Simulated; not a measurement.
# B hopping on Si (110), part 3 of 3

Aim: for Si, locate the resting places of an adsorbed B and the barriers between them.

DFT PBE+D3(BJ), scalar-relativistic, plane waves, PAW. Earlier steps stand in the parts before.

## (7) Band for the hop

The band joins the lowest place found to the end just relaxed, 3.83 Å away in the plane.

input.yaml reads:

```yaml
crystal:
  lattice:
    - [7.6671877214, 0.0, 0.0]
    - [0.0, 5.4215204304, 0.0]
    - [0.0, 0.0, 24.750390791]
  atoms:
    - { symbol: Si, position: [0.25, 0.0, 0.3434289208], spin: 0.19 }
    - { symbol: Si, position: [0.75, 0.0, 0.3434289208], spin: 0.19 }
    - { symbol: Si, position: [0.5, 0.25, 0.3434289208], spin: -0.12 }
    - { symbol: Si, position: [0.0, 0.25, 0.3434289208], spin: -0.15 }
    - { symbol: Si, position: [0.5, 0.5, 0.4208740387] }
    - { symbol: Si, position: [0.0, 0.5, 0.4208740387] }
    - { symbol: Si, position: [0.75, 0.75, 0.4208740387] }
    - { symbol: Si, position: [0.25, 0.75, 0.4208740387] }
    - { symbol: Si, position: [0.7452260874, -0.0043956875, 0.4988427733] }
    - { symbol: Si, position: [0.254542344, -0.0043852022, 0.4988382707] }
    - { symbol: Si, position: [-8.58823e-05, 0.2290117898, 0.4932701822] }
    - { symbol: Si, position: [0.4998811814, 0.2765995742, 0.5064893457] }
    - { symbol: Si, position: [0.0002251277, 0.410388618, 0.5791570199] }
    - { symbol: Si, position: [0.5001420634, 0.593765694, 0.5808453326], spin: 0.14 }
    - { symbol: Si, position: [0.1994958243, 0.7628071595, 0.580861306] }
    - { symbol: Si, position: [0.8009570043, 0.7628880743, 0.5808607766] }
    - { symbol: B, position: [0.0003384587, 1.0262553104, 0.5963739078] }
basis:
  ecutwfc: 420
kpoints:
  mp_grid: { grid: [4, 6, 1] }
hamiltonian:
  xc: pbe
  dispersion: d3bj
scf:
  occupations: { method: gaussian, width: 0.05 }
output:
  forces: true
magnetization:
  spin_polarized: true
efield:
  axis: 3
  dipole_correction: true
  ramp_width: 0.04
neb:
  images: 5
  f_tol: 0.05
  max_iterations: 50
  order_check: false
  constraints: [{ sites: [0, 1, 2, 3, 4, 5, 6, 7] }]
  final_atoms:
    - { symbol: Si, position: [0.25, 0.0, 0.3434289208] }
    - { symbol: Si, position: [0.75, 0.0, 0.3434289208] }
    - { symbol: Si, position: [0.5, 0.25, 0.3434289208] }
    - { symbol: Si, position: [0.0, 0.25, 0.3434289208] }
    - { symbol: Si, position: [0.5, 0.5, 0.4208740387] }
    - { symbol: Si, position: [0.0, 0.5, 0.4208740387] }
    - { symbol: Si, position: [0.75, 0.75, 0.4208740387] }
    - { symbol: Si, position: [0.25, 0.75, 0.4208740387] }
    - { symbol: Si, position: [0.7546499301, -0.004442478, 0.4988411219] }
    - { symbol: Si, position: [0.2453504316, -0.0044454026, 0.4988418319] }
    - { symbol: Si, position: [7.333e-07, 0.276573628, 0.5064958354] }
    - { symbol: Si, position: [0.4999991773, 0.2290270625, 0.4932555126] }
    - { symbol: Si, position: [-5.4207e-06, 0.5939138897, 0.5807663551] }
    - { symbol: Si, position: [0.4999951476, 0.4103054684, 0.5791755797] }
    - { symbol: Si, position: [0.3007375524, 0.7628314929, 0.5808955382] }
    - { symbol: Si, position: [0.6992492119, 0.7628410976, 0.5808925813] }
    - { symbol: B, position: [0.4999879236, 1.0262082671, 0.5963763089] }
```

The run is started by

```
$ dft run input.yaml --threads 4 --pin off --max-ram 12288MiB --backend cpu --events-out ev --progress --plain --runs-dir out
```

Standard output:

```text
Warning: neb: disabling space-group detection — the band's intermediate images generally break the endpoint symmetry, so no spatial operation reduces the k-mesh or symmetrises the density, except that a semilocal band can use its path's symmetry ahead of convergence; time reversal is kept, so that k and −k are solved as one point where they differ and the mesh holds both, and exact exchange and, on two spinor components, a DFT+U term hold to it where the run has them: on two components no moment then forms, and a state that bears one, which a typed moment (crystal.atoms[].spin; refused beside efield: under a hybrid functional) reaches, can lie lower, under hf by electronvolts; crystal.symmetry.detect: false (a key that needs symmetry detection or time reversal refuses this as the deck is read) with time_reversal: false beside it drops time reversal too
Warning: RAYON_NUM_THREADS=4 ignored (pool sized by the plan → 4); use --threads N
Engine: dft, aarch64-unknown-linux-gnu
Pseudopotentials: kind: paw
Pseudopotential: Si, paw, valence charge 4, recommended cutoff 420 eV (normal), Si.paw
Pseudopotential: B, paw, valence charge 3, recommended cutoff 420 eV (normal), B.paw
Functional definition: PBE
  parameter kappa = 0.804
  parameter beta = 0.06672455060314922
  exchange = pbe_x(kappa = kappa, mu = beta*pi^2/3)
  correlation = pbe_c(beta = beta)
parallel-image band execution: 4 concurrent image workers
NEB image 0
Crystal: 17 atoms, lattice volume = 1028.820 Å³
Basis set: ecut = 420 eV, 20069 PW (Γ), exchange–correlation on 108×80×360 points (8 copies of the dense FFT grid, shifted against one another)
Bands: 51, of which v1, the nominal top of the filled ones, is band 34 counted from 1 (33 counted from 0)
Symmetry: 1 space group operations
k-points: 14 of 24 (time reversal used)
Non-local potential: Si, projectors of the file, l = 0: 2, l = 1: 2, l = 2: 2
Non-local potential: B, projectors of the file, l = 0: 2, l = 1: 2, l = 2: 1
PAW form: soft (Blöchl's): semilocal exchange-correlation on the pseudo side does not see the compensation charge
PAW one-centre angular grid: Si, 110 points (default); XC on 64 Gauss nodes
PAW one-centre angular grid: B, 110 points (default); XC on 64 Gauss nodes
Initial density: superposition of atomic densities (neutral atoms: chi_scale 0, normalization atom)
Starting moments: Σ|m| = 0.79 μB on 5 of 17 sites
Initial wavefunctions: pseudopotential atomic-orbital guess
Functional: x = pbe(κ = 0.804, μ = 0.2195149727645171), c = pbe(β = 0.06672455060314922)
SCF iter   1: F=—  HF=-10325.855033 eV  |F-HF|=—  |Δ(HF+E_count)|=         —  Δρ=1.31e-2 (↑1.31e-2 ↓1.30e-2)  dr2=1.29e1  dr2_m=4.96e-3  M=0.321 μB ∫|m|=0.562 μB  β_m=0.30  ethr=3.10e-3  p=0.000 e·Å  D=1.56e-9 V/Å  ΔV_dip=-0.00 eV  dr2_dipole=9.28e-2  V_vac-E_F(+/−)=6.17/6.17 eV  ⟨swp⟩=9.2  Hψ=8697  notcnv=0  defer=37
efield: sawtooth ramp at fractional position 0.9499 (set: `efield.ramp_position`, or a place that a band, a saddle search or an elastic batch's reference lends), width 0.0400; the density the first Hamiltonian is built on has a dipole p = 0.000 e·Å; the dipole correction subtracts the counter field D = 1.56e-9 V/Å, which shifts the + side's vacuum level by -0.00 eV against the − side's; the planar-averaged density in the ramp window peaks in size at 2.5e-8 e/Å³
preconditioner: auto → LDOS  [metal: Δε(μ)=0.006 eV  Ē_g=7.391 eV  σ=0.050 eV  W_gap=0.07  n_scr=98 (ndim 8)  ℏωp=9.5 eV  f_vac=0.568  D(μ)=14.78/eV (n_scr^D=80)]
spin=Collinear: LDOS preconditioning applied to the charge; magnetization (m = ρ↑ − ρ↓) channel mixes plain (no charge-response kernel on spin).
SCF iter   2: F=—  HF=-10324.484299 eV  |F-HF|=—  |Δ(HF+E_count)|=    1.37e0  Δρ=8.87e-3 (↑8.85e-3 ↓8.87e-3)  dr2=6.35e0  dr2_m=5.43e-3  M=0.479 μB ∫|m|=0.720 μB  β_m=0.30  ethr=3.10e-3  p=0.058 e·Å  D=1.02e-2 V/Å  ΔV_dip=-0.25 eV  dr2_dipole=1.10e-2  V_vac-E_F(+/−)=5.67/5.92 eV  ⟨swp⟩=2.8  Hψ=2216  notcnv=0  defer=172  κ⁻¹=1.0e0(r=1)
[... 71 lines left out ...]
[... 21 lines left out ...]
spin-set hold released at iteration 21 (site moments' squared step at or under half its running peak, from the soft ceiling on): the magnetisation degrees of freedom join the quasi-Newton model from the next iteration; the mixer history was flushed
[... 1 line left out ...]
density mixer auto → msr1: a metal under ldos (density of states about μ 0.90 of a free-electron gas's, 98 screened modes)
[... 18 lines left out ...]
SCF 5 converged in 37 iterations: F = -10318.325689 eV  dr2 = 1.50e-9
NEB image 4
[... 1 line left out ...]
efield: sawtooth ramp at fractional position 0.9499 (set: `efield.ramp_position`, or a place that a band, a saddle search or an elastic batch's reference lends), width 0.0400; the density the first Hamiltonian is built on has a dipole p = 0.000 e·Å; the dipole correction subtracts the counter field D = 5.15e-9 V/Å, which shifts the + side's vacuum level by -0.00 eV against the − side's; the planar-averaged density in the ramp window peaks in size at 1.3e-8 e/Å³
[... 1 line left out ...]
spin=Collinear: LDOS preconditioning applied to the charge; magnetization (m = ρ↑ − ρ↓) channel mixes plain (no charge-response kernel on spin).
[... 21 lines left out ...]
spin-set hold released at iteration 21 (site moments' squared step at or under half its running peak, from the soft ceiling on): the magnetisation degrees of freedom join the quasi-Newton model from the next iteration; the mixer history was flushed
[... 1 line left out ...]
density mixer auto → msr1: a metal under ldos (density of states about μ 0.90 of a free-electron gas's, 98 screened modes)
[... 21 lines left out ...]
SCF 6 converged in 37 iterations: F = -10319.923913 eV  dr2 = 6.07e-10
NEB image 5
[... 1 line left out ...]
efield: sawtooth ramp at fractional position 0.9499 (set: `efield.ramp_position`, or a place that a band, a saddle search or an elastic batch's reference lends), width 0.0400; the density the first Hamiltonian is built on has a dipole p = 0.000 e·Å; the dipole correction subtracts the counter field D = 2.51e-9 V/Å, which shifts the + side's vacuum level by -0.00 eV against the − side's; the planar-averaged density in the ramp window peaks in size at 2.2e-8 e/Å³
[... 1 line left out ...]
spin=Collinear: LDOS preconditioning applied to the charge; magnetization (m = ρ↑ − ρ↓) channel mixes plain (no charge-response kernel on spin).
[... 19 lines left out ...]
spin-set hold released at iteration 19 (site moments' squared step at or under half its running peak, from the soft ceiling on): the magnetisation degrees of freedom join the quasi-Newton model from the next iteration; the mixer history was flushed
[... 1 line left out ...]
density mixer auto → msr1: a metal under ldos (density of states about μ 0.77 of a free-electron gas's, 98 screened modes)
[... 10 lines left out ...]
WARN: dispersion: an atom stands within reach of a switch of its C6 between two reference coordination numbers of its element: through that C6 alone, e_disp changes by 0.025 eV or more while the distances to its neighbours run over a stretch of 0.05 Å that contains this geometry (sites counted from 0 in the run's list of atoms or, in a supercell that it derives, in that cell's: here a list of 17) — site 13 (Si): coordination number 3.472 (about 3.29 to 3.65 with every neighbour 0.05 Å farther or nearer), switch near 3.404 between the references 3.868 (weight 0.62) and 2.941 (weight 0.38), e_disp changing by some 0.03 eV. This is how the published method behaves, and the energy and the forces stay consistent. Where you compare this geometry's total energy with another's, compare their components.e_disp too, and, where the geometries are yours to choose, keep both on one side of the switch, which a site's coordination number tells: a relaxation that ends in reach of it can search the other side under relax.adjacent_minimum: search, except where no move that the cell, the constraints and the symmetry allow carries the atom there
SCF 7 converged in 29 iterations: F = -10322.452055 eV  dr2 = 2.75e-9
NEB iter   1: max|band force component| = 1.922e1 eV/Å  barrier→ = 5.0991 eV  barrier← = 5.0992 eV  Δτ_max = 0.2000 Å  (216 SCF iters)
[... from here on, the SCF cycles and remarks between the steps are left out, and one step in 5 is shown ...]
NEB iter   2: max|band force component| = 9.956e0 eV/Å  barrier→ = 2.5042 eV  barrier← = 2.5042 eV  Δτ_max = 0.2000 Å  (68 SCF iters)
NEB iter   5: max|band force component| = 1.067e0 eV/Å  barrier→ = 0.5328 eV  barrier← = 0.5329 eV  Δτ_max = 0.2000 Å  (59 SCF iters)
NEB iter   8: max|band force component| = 3.367e-1 eV/Å  barrier→ = 0.5128 eV  barrier← = 0.5128 eV  CI = image 4  Δτ_max = 0.1978 Å  (54 SCF iters)
  M     (μB):  +0.9215  +0.8242  -0.9866  -0.9185  -0.4274  +0.9791  +0.9215
  M_abs (μB):   2.7385   2.7956   2.9147   2.7175   2.3496   2.9165   2.7366
```

It took 2.1 h on 4 threads of Arm Neoverse N1, shared host.

## (8) Images and barrier

Time ran out after 8 band iterations; the run had not converged. The table shows its last band, which is no minimum-energy path. The 5 inner images lie between the fixed ends 0 and 6. Energy is taken from image 0, and the path length is the program's own coordinate along the band.

| image | path (Å) | energy (eV) | Si13–B17 (Å) | Si14–B17 (Å) | B17 x y z (Å) | band force (eV/Å) |
| --- | --- | --- | --- | --- | --- | --- |
| 0 | 0.000 | 0.0000 | 2.13 | 4.51 | 0.00 5.56 14.76 | - |
| 1 | 1.097 | 0.4861 | 2.02 | 3.91 | 0.78 6.05 14.65 | 0.126 |
| 2 | 2.195 | 0.2181 | 2.05 | 2.60 | 1.42 6.48 14.70 | 0.206 |
| 3 | 3.304 | 0.0661 | 2.20 | 2.14 | 2.22 6.54 14.70 | 0.197 |
| 4* | 4.414 | 0.5128 | 3.49 | 1.99 | 2.96 6.08 14.49 | 0.337 |
| 5 | 5.136 | 0.3395 | 4.22 | 2.05 | 3.32 5.81 14.62 | 0.116 |
| 6 | 5.857 | 0.0000 | 4.51 | 2.13 | 3.83 5.56 14.76 | - |

The star marks the climbing image.

image, energy (eV) and a bar:
```
        0      0.000 
        1      0.486 ############################
        2      0.218 #############
        3      0.066 ####
        4      0.513 ##############################
        5      0.339 ####################
        6      0.000
```

How the highest energy settled:

```csv
iteration,highest image above image 0 (eV),largest band force (eV/Å)
1,5.0991,19.218
2,2.5042,9.956
3,1.1827,5.004
4,0.6869,2.330
5,0.5328,1.067
6,0.4597,0.332
7,0.4977,0.358
8,0.5128,0.337
```

Positions of all images (Å):

```xyz
17
Lattice="7.667 0.000 0.000 0.000 5.422 0.000 0.000 0.000 24.750" Properties=species:S:1:pos:R:3 pbc="T T T" image=0 dE=0.0000
Si    1.917    0.000    8.500
Si    5.750    0.000    8.500
Si    3.834    1.355    8.500
Si    0.000    1.355    8.500
Si    3.834    2.711   10.417
Si    0.000    2.711   10.417
Si    5.750    4.066   10.417
Si    1.917    4.066   10.417
Si    5.714   -0.024   12.347
Si    1.952   -0.024   12.346
Si   -0.001    1.242   12.209
Si    3.833    1.500   12.536
Si    0.002    2.225   14.334
Si    3.835    3.219   14.376
Si    1.530    4.136   14.377
Si    6.141    4.136   14.377
B     0.003    5.564   14.760
17
Lattice="7.667 0.000 0.000 0.000 5.422 0.000 0.000 0.000 24.750" Properties=species:S:1:pos:R:3 pbc="T T T" image=1 dE=0.4861
Si    1.917    0.000    8.500
Si    5.750    0.000    8.500
Si    3.834    1.355    8.500
Si    0.000    1.355    8.500
Si    3.834    2.711   10.417
Si    0.000    2.711   10.417
Si    5.750    4.066   10.417
Si    1.917    4.066   10.417
Si    5.750   -0.067   12.414
Si    1.975    0.075   12.253
Si   -0.011    1.289   12.273
Si    3.875    1.457   12.466
Si    0.206    2.526   14.303
Si    3.856    3.027   14.322
Si    1.791    4.309   14.292
Si    6.009    4.068   14.420
B     0.785    6.049   14.651
17
Lattice="7.667 0.000 0.000 0.000 5.422 0.000 0.000 0.000 24.750" Properties=species:S:1:pos:R:3 pbc="T T T" image=2 dE=0.2181
Si    1.917    0.000    8.500
Si    5.750    0.000    8.500
Si    3.834    1.355    8.500
Si    0.000    1.355    8.500
Si    3.834    2.711   10.417
Si    0.000    2.711   10.417
Si    5.750    4.066   10.417
Si    1.917    4.066   10.417
Si    5.747   -0.094   12.496
Si    1.986    0.085   12.207
Si    0.015    1.318   12.327
Si    3.888    1.444   12.386
Si    0.174    2.656   14.333
Si    3.427    2.691   14.426
Si    1.750    4.466   14.292
Si    5.681    3.714   14.344
B     1.417    6.484   14.703
17
Lattice="7.667 0.000 0.000 0.000 5.422 0.000 0.000 0.000 24.750" Properties=species:S:1:pos:R:3 pbc="T T T" image=3 dE=0.0661
Si    1.917    0.000    8.500
Si    5.750    0.000    8.500
Si    3.834    1.355    8.500
Si    0.000    1.355    8.500
Si    3.834    2.711   10.417
Si    0.000    2.711   10.417
Si    5.750    4.066   10.417
Si    1.917    4.066   10.417
Si    5.830   -0.138   12.509
Si    1.948    0.090   12.223
Si    0.023    1.401   12.366
Si    3.919    1.321   12.295
Si    0.592    2.567   14.417
Si    3.713    2.600   14.319
Si    2.135    4.449   14.310
Si    5.970    3.572   14.336
B     2.219    6.540   14.699
17
Lattice="7.667 0.000 0.000 0.000 5.422 0.000 0.000 0.000 24.750" Properties=species:S:1:pos:R:3 pbc="T T T" image=4 dE=0.5128
Si    1.917    0.000    8.500
Si    5.750    0.000    8.500
Si    3.834    1.355    8.500
Si    0.000    1.355    8.500
Si    3.834    2.711   10.417
Si    0.000    2.711   10.417
Si    5.750    4.066   10.417
Si    1.917    4.066   10.417
Si    5.776   -0.054   12.421
Si    1.861    0.071   12.270
Si   -0.022    1.470   12.459
Si    3.861    1.267   12.247
Si    0.191    2.775   14.480
Si    3.694    2.497   14.266
Si    2.111    4.261   14.281
Si    5.745    3.730   14.142
B     2.963    6.080   14.492
17
Lattice="7.667 0.000 0.000 0.000 5.422 0.000 0.000 0.000 24.750" Properties=species:S:1:pos:R:3 pbc="T T T" image=5 dE=0.3395
Si    1.917    0.000    8.500
Si    5.750    0.000    8.500
Si    3.834    1.355    8.500
Si    0.000    1.355    8.500
Si    3.834    2.711   10.417
Si    0.000    2.711   10.417
Si    5.750    4.066   10.417
Si    1.917    4.066   10.417
Si    5.794   -0.056   12.367
Si    1.888    0.034   12.292
Si   -0.005    1.466   12.492
Si    3.869    1.254   12.217
Si    0.014    2.996   14.398
Si    3.686    2.379   14.286
Si    2.126    4.192   14.312
Si    5.471    4.012   14.310
B     3.325    5.806   14.619
17
Lattice="7.667 0.000 0.000 0.000 5.422 0.000 0.000 0.000 24.750" Properties=species:S:1:pos:R:3 pbc="T T T" image=6 dE=0.0000
Si    1.917    0.000    8.500
Si    5.750    0.000    8.500
Si    3.834    1.355    8.500
Si    0.000    1.355    8.500
Si    3.834    2.711   10.417
Si    0.000    2.711   10.417
Si    5.750    4.066   10.417
Si    1.917    4.066   10.417
Si    5.786   -0.024   12.347
Si    1.881   -0.024   12.347
Si    0.000    1.499   12.536
Si    3.834    1.242   12.208
Si    0.000    3.220   14.374
Si    3.834    2.224   14.335
Si    2.306    4.136   14.377
Si    5.361    4.136   14.377
B     3.834    5.564   14.761
```

## (9) Outcome

What follows sums up all 3 parts.

| quantity | value |
| --- | --- |
| to the next like site: band | not converged after 8 iterations |
| to the next like site: highest image of the last band | 0.51 eV above image 0 (no barrier of the system) |

The band did not converge, so no barrier can be quoted. Its largest force still stood at 0.34 eV/Å, against a threshold of 0.05. Other mechanisms, such as exchange with a surface atom, were not sought. Near these geometries the D3 coefficients change with coordination, as the log warns; steps in energy, slope or pressure can stem from that.
